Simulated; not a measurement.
# C₂H₅BO₂: reading failed and doubtful runs

4 inputs were typed for C₂H₅BO₂. Each is run as it stands; the log then has to tell whether the result can be used.

The runs use an electronic-structure code, Gaussian basis; the settings change from run to run.

### 1 The molecule

An earlier PBE0-D4 in a triple-zeta def2 set relaxation fixed the geometry.

SMILES `COBC=O`, 10 atoms, charge 0, spin multiplicity 1.

Atoms are counted from 1 here; the program's logs count them from 0.

Bond lengths: C1–O2 1.416 Å, C1–H6 1.091 Å, C1–H7 1.093 Å, C1–H8 1.091 Å, O2–B3 1.336 Å, B3–C4 1.599 Å, B3–H9 1.199 Å, C4–O5 1.209 Å, C4–H10 1.117 Å. Angles: O2–C1–H6 108.6°, O2–C1–H7 111.2°, O2–C1–H8 108.6°, H6–C1–H7 109.7°, H6–C1–H8 108.8°, H7–C1–H8 109.8°, C1–O2–B3 122.7°, O2–B3–C4 115.9°, O2–B3–H9 122.2°, C4–B3–H9 121.9°, B3–C4–O5 122.6°, B3–C4–H10 118.2°, O5–C4–H10 119.2°.

### 2 Attempt 1

The input, in.yaml:

```yaml
crystal:
  periodic: [false, false, false]
  atoms:
    - {symbol: C, position_ang: [-0.887580, 0.490610, 1.419360]}
    - {symbol: O, position_ang: [-0.518408, 0.354769, 0.059461]}
    - {symbol: B, position_ang: [0.547421, -0.349047, -0.332978]}
    - {symbol: C, position_ang: [0.812208, -0.393974, -1.909259]}
    - {symbol: O, position_ang: [1.741152, -0.995153, -2.396717]}
    - {symbol: H, position_ang: [-1.896249, 0.094945, 1.548009]}
    - {symbol: H, position_ang: [-0.194641, -0.045510, 2.072256]}
    - {symbol: H, position_ang: [-0.889922, 1.551194, 1.675608]}
    - {symbol: H, position_ang: [1.262900, -0.913255, 0.446581]}
    - {symbol: H, position_ang: [0.106319, 0.154218, -2.579420]}
basis:
  gaussian: {orbitals: aug-cc-pVTZ, final_grid: {core_spheres: 8, valence_spheres: 7, degree: 23}}
hamiltonian: {xc: {name: CAM-B3LYP}}
accuracy: high
output: {forces: true}
```

Run with:

```bash
$ dft run in.yaml --threads 2 --pin off --events-out ev --progress --plain --max-ram 4352MiB
```

The program printed:

```text
Functional definition: CAM-B3LYP
  name "CAM-B3LYP"
  cite "Yanai, Tew & Handy, Chem. Phys. Lett. 393, 51 (2004) doi:10.1016/j.cplett.2004.06.011"
  cite "Iikura, Tsuneda, Yanai & Hirao, J. Chem. Phys. 115, 3540 (2001) doi:10.1063/1.1383587"
  cite "Becke, Phys. Rev. A 38, 3098 (1988) doi:10.1103/PhysRevA.38.3098"
  cite "Lee, Yang & Parr, Phys. Rev. B 37, 785 (1988) doi:10.1103/PhysRevB.37.785"
  cite "Vosko, Wilk & Nusair, Can. J. Phys. 58, 1200 (1980) doi:10.1139/p80-159"
  parameter alpha = 0.19
  parameter beta = 0.46
  parameter omega = 0.33/bohr
  parameter ac = 0.81
  # Exact exchange under (alpha + beta erf(omega r))/r, Becke's under what is left of 1/r.
  exchange = (1 - alpha - beta)*b88_x + beta*b88_x_sr(omega) + alpha*exact_x + beta*exact_x_lr(omega)
  correlation = (1 - ac)*vwn5_c + ac*lyp_c
5289 factors; integrals over basis functions are off by at most 3.3e-9 eV
Error: with its integrals the run needs 5.27 GiB of memory, and 4.25 GiB are given
refused for memory
```

Wall time 41 s (2 threads of Arm Neoverse V1, shared host); peak memory 2.6 GiB.

**Diagnosis.** The line that matters: «with its integrals the run needs 5.27 GiB of memory, and 4.25 GiB are given» The run needs more memory than it was given. It asks for 5.27 GiB, and 4.25 GiB are there. Remedy: raise the memory limit.

### 3 Attempt 2

The input, in.yaml:

```yaml
crystal:
  periodic: [true, true, true]
  atoms:
    - {symbol: C, position_ang: [-0.887580, 0.490610, 1.419360]}
    - {symbol: O, position_ang: [-0.518408, 0.354769, 0.059461]}
    - {symbol: B, position_ang: [0.547421, -0.349047, -0.332978]}
    - {symbol: C, position_ang: [0.812208, -0.393974, -1.909259]}
    - {symbol: O, position_ang: [1.741152, -0.995153, -2.396717]}
    - {symbol: H, position_ang: [-1.896249, 0.094945, 1.548009]}
    - {symbol: H, position_ang: [-0.194641, -0.045510, 2.072256]}
    - {symbol: H, position_ang: [-0.889922, 1.551194, 1.675608]}
    - {symbol: H, position_ang: [1.262900, -0.913255, 0.446581]}
    - {symbol: H, position_ang: [0.106319, 0.154218, -2.579420]}
basis:
  gaussian: {orbitals: def2-mTZVP}
magnetization: {spin_polarized: true, initial_magnetization: 0}
hamiltonian: {xc: {name: HF}}
correlation: {method: ccsd, electrons: outside_noble_gas}
```

Launched as before.

The program printed:

```text
Error: YAML parse error: error: line 2 column 3: crystal: missing field `lattice` (a structure is typed as `lattice` and `atoms`, a molecule's as `atoms` in Å alone, or read from a run's directory, `checkpoint`)
 --> <input>:2:3
  |
1 | crystal:
2 |   periodic: [true, true, true]
  |   ^ crystal: missing field `lattice` (a structure is typed as `lattice` and `atoms`, a molecule's as `atoms` in Å alone, or read from a run's directory, `checkpoint`)
3 |   atoms:
4 |     - {symbol: C, position_ang: [-0.887580, 0.490610, 1.419360]}
  |
```

It took 0.05 s on 2 threads of Arm Neoverse V1, shared host.

**Diagnosis.** Refused before any calculation. The molecule is marked periodic without a cell. Fix: set periodic to false, or give a lattice.

### 4 Attempt 3

The input, in.yaml:

```yaml
crystal:
  periodic: [false, false, false]
  atoms:
    - {symbol: C, position_ang: [-0.887580, 0.490610, 1.419360]}
    - {symbol: O, position_ang: [-0.518408, 0.354769, 0.059461]}
    - {symbol: B, position_ang: [0.547421, -0.349047, -0.332978]}
    - {symbol: C, position_ang: [0.812208, -0.393974, -1.909259]}
    - {symbol: O, position_ang: [1.741152, -0.995153, -2.396717]}
    - {symbol: H, position_ang: [-1.896249, 0.094945, 1.548009]}
    - {symbol: H, position_ang: [-0.194641, -0.045510, 2.072256]}
    - {symbol: H, position_ang: [-0.889922, 1.551194, 1.675608]}
    - {symbol: H, position_ang: [1.262900, -0.913255, 0.446581]}
    - {symbol: H, position_ang: [0.106319, 0.154218, -2.579420]}
basis:
  gaussian: {orbitals: pcseg-2}
total_charge: -1
magnetization: {spin_polarized: true, initial_magnetization: 1}
hamiltonian: {xc: {name: HF}}
correlation: {method: mp2, frozen_orbitals: {C: 9}}
```

Launched as before.

The program printed:

```text
Functional definition: HF
  name "HF"
  cite "Fock, Z. Phys. 61, 126 (1930) doi:10.1007/BF01340294"
  parent pbe
  exchange = exact_x
  correlation = 0
Error: "frozen_orbitals" has no count for O
```

It took 0.05 s on 2 threads of Arm Neoverse V1, shared host.

What is wrong: The program refused the input. Frozen orbitals are typed for one element alone, and the program wants a count for each. It also asks for charge -1 and multiplicity 2, another species or state than the molecule above. Fix: leave frozen_orbitals out, or give every element a count that its core really has, and set charge and spin to those of the species named.

### 5 Attempt 4

The input, in.yaml:

```yaml
crystal:
  periodic: [false, false, false]
  atoms:
    - {symbol: C, position_ang: [-0.646017, 0.339077, 0.844170]}
    - {symbol: O, position_ang: [-0.361303, 0.216819, 0.019342]}
    - {symbol: B, position_ang: [0.304908, -0.206849, -0.177599]}
    - {symbol: C, position_ang: [0.489855, -0.301567, -1.141570]}
    - {symbol: O, position_ang: [1.023653, -0.600599, -1.633404]}
    - {symbol: H, position_ang: [-1.336790, 0.062701, 0.941300]}
    - {symbol: H, position_ang: [-0.155508, -0.031296, 1.440059]}
    - {symbol: H, position_ang: [-0.553175, 0.930689, 1.151555]}
    - {symbol: H, position_ang: [0.893118, -0.615582, 0.342594]}
    - {symbol: H, position_ang: [0.066448, 0.149306, -1.794799]}
basis:
  gaussian: {orbitals: def2-TZVPP}
hamiltonian: {xc: {name: r2SCAN}, dispersion: d3bjatm}
scf: {lower_state_search: off}
```

The command is unchanged.

The program printed:

```text
Functional definition: r2SCAN
  name "r2SCAN"
  cite "Furness, Kaplan, Ning, Perdew & Sun, J. Phys. Chem. Lett. 11, 8208 (2020) doi:10.1021/acs.jpclett.0c02405"
  cite "Furness, Kaplan, Ning, Perdew & Sun, J. Phys. Chem. Lett. 11, 9248 (2020) doi:10.1021/acs.jpclett.0c03077"
  parent r2scan
  parameter k0 = 0.174
  parameter k1 = 0.065
  parameter a1 = 4.9479
  exchange = r2scan_x(k0 = k0, k1 = k1, a1 = a1)
  correlation = r2scan_c
these checks for a lower state are left out or cut short: stability, starts, cluster_reference, orbital_swaps, neighbouring_geometries, increment
1126 factors; their error is unknown
mean field evaluation 1: about -6784.7858 eV, gradient 1.6e2 eV
mean field evaluation 2: about -6668.3509 eV, gradient 2.7e2 eV
mean field evaluation 4: about -6825.3994 eV, gradient 2.1e1 eV
mean field evaluation 8: about -6826.1952 eV, gradient 2.7e-1 eV
mean field evaluation 16: about -6826.1855 eV, gradient 6.5e-4 eV
mean field -6826.18553693 eV, -250.8576915275 hartree, gradient 5.7e-6 eV, S^2 0.000000; 0 other end points of the search recorded, 0 dependent functions left out
reference -6826.18554841 eV, -250.8576919493 hartree; 19, 19 occupied and 206, 206 virtual orbitals, 1126 factors
Total energy: -6826.23151175 eV, -250.8593810709 hartree
Checks for a lower state left out: stability, starts, cluster_reference, orbital_swaps, neighbouring_geometries, increment
```

It took 3.9 s on 2 threads of Arm Neoverse V1, shared host.

**Diagnosis.** The run converged, but a converged run isn't a right one. The geometry is squeezed well below its size. The shortest distance is 0.67 Å (C1–H8), against 1.09 Å in the relaxed molecule. Its coordinates are also moved off the relaxed structure. Its energy is no property of the relaxed molecule. To mend it, use the relaxed coordinates.

### 6 Summary

| attempt | level | ended | cause | time |
| --- | --- | --- | --- | --- |
| 1 | CAM-B3LYP/aug-cc-pVTZ | refused | the run needs more memory than it was given | 41 s |
| 2 | CCSD/def2-mTZVP | refused | the molecule is marked periodic without a cell | 0.05 s |
| 3 | MP2/pcseg-2 | refused | frozen orbitals are typed for one element alone, and the program wants a count for each | 0.05 s |
| 4 | r2SCAN/def2-TZVPP | converged | the geometry is squeezed well below its size | 3.9 s |

**Reading.** 3 refused, 1 converged. The dangerous case is the input that converges on a wrong geometry, charge, spin, basis or grid: often only a look at the input shows it.
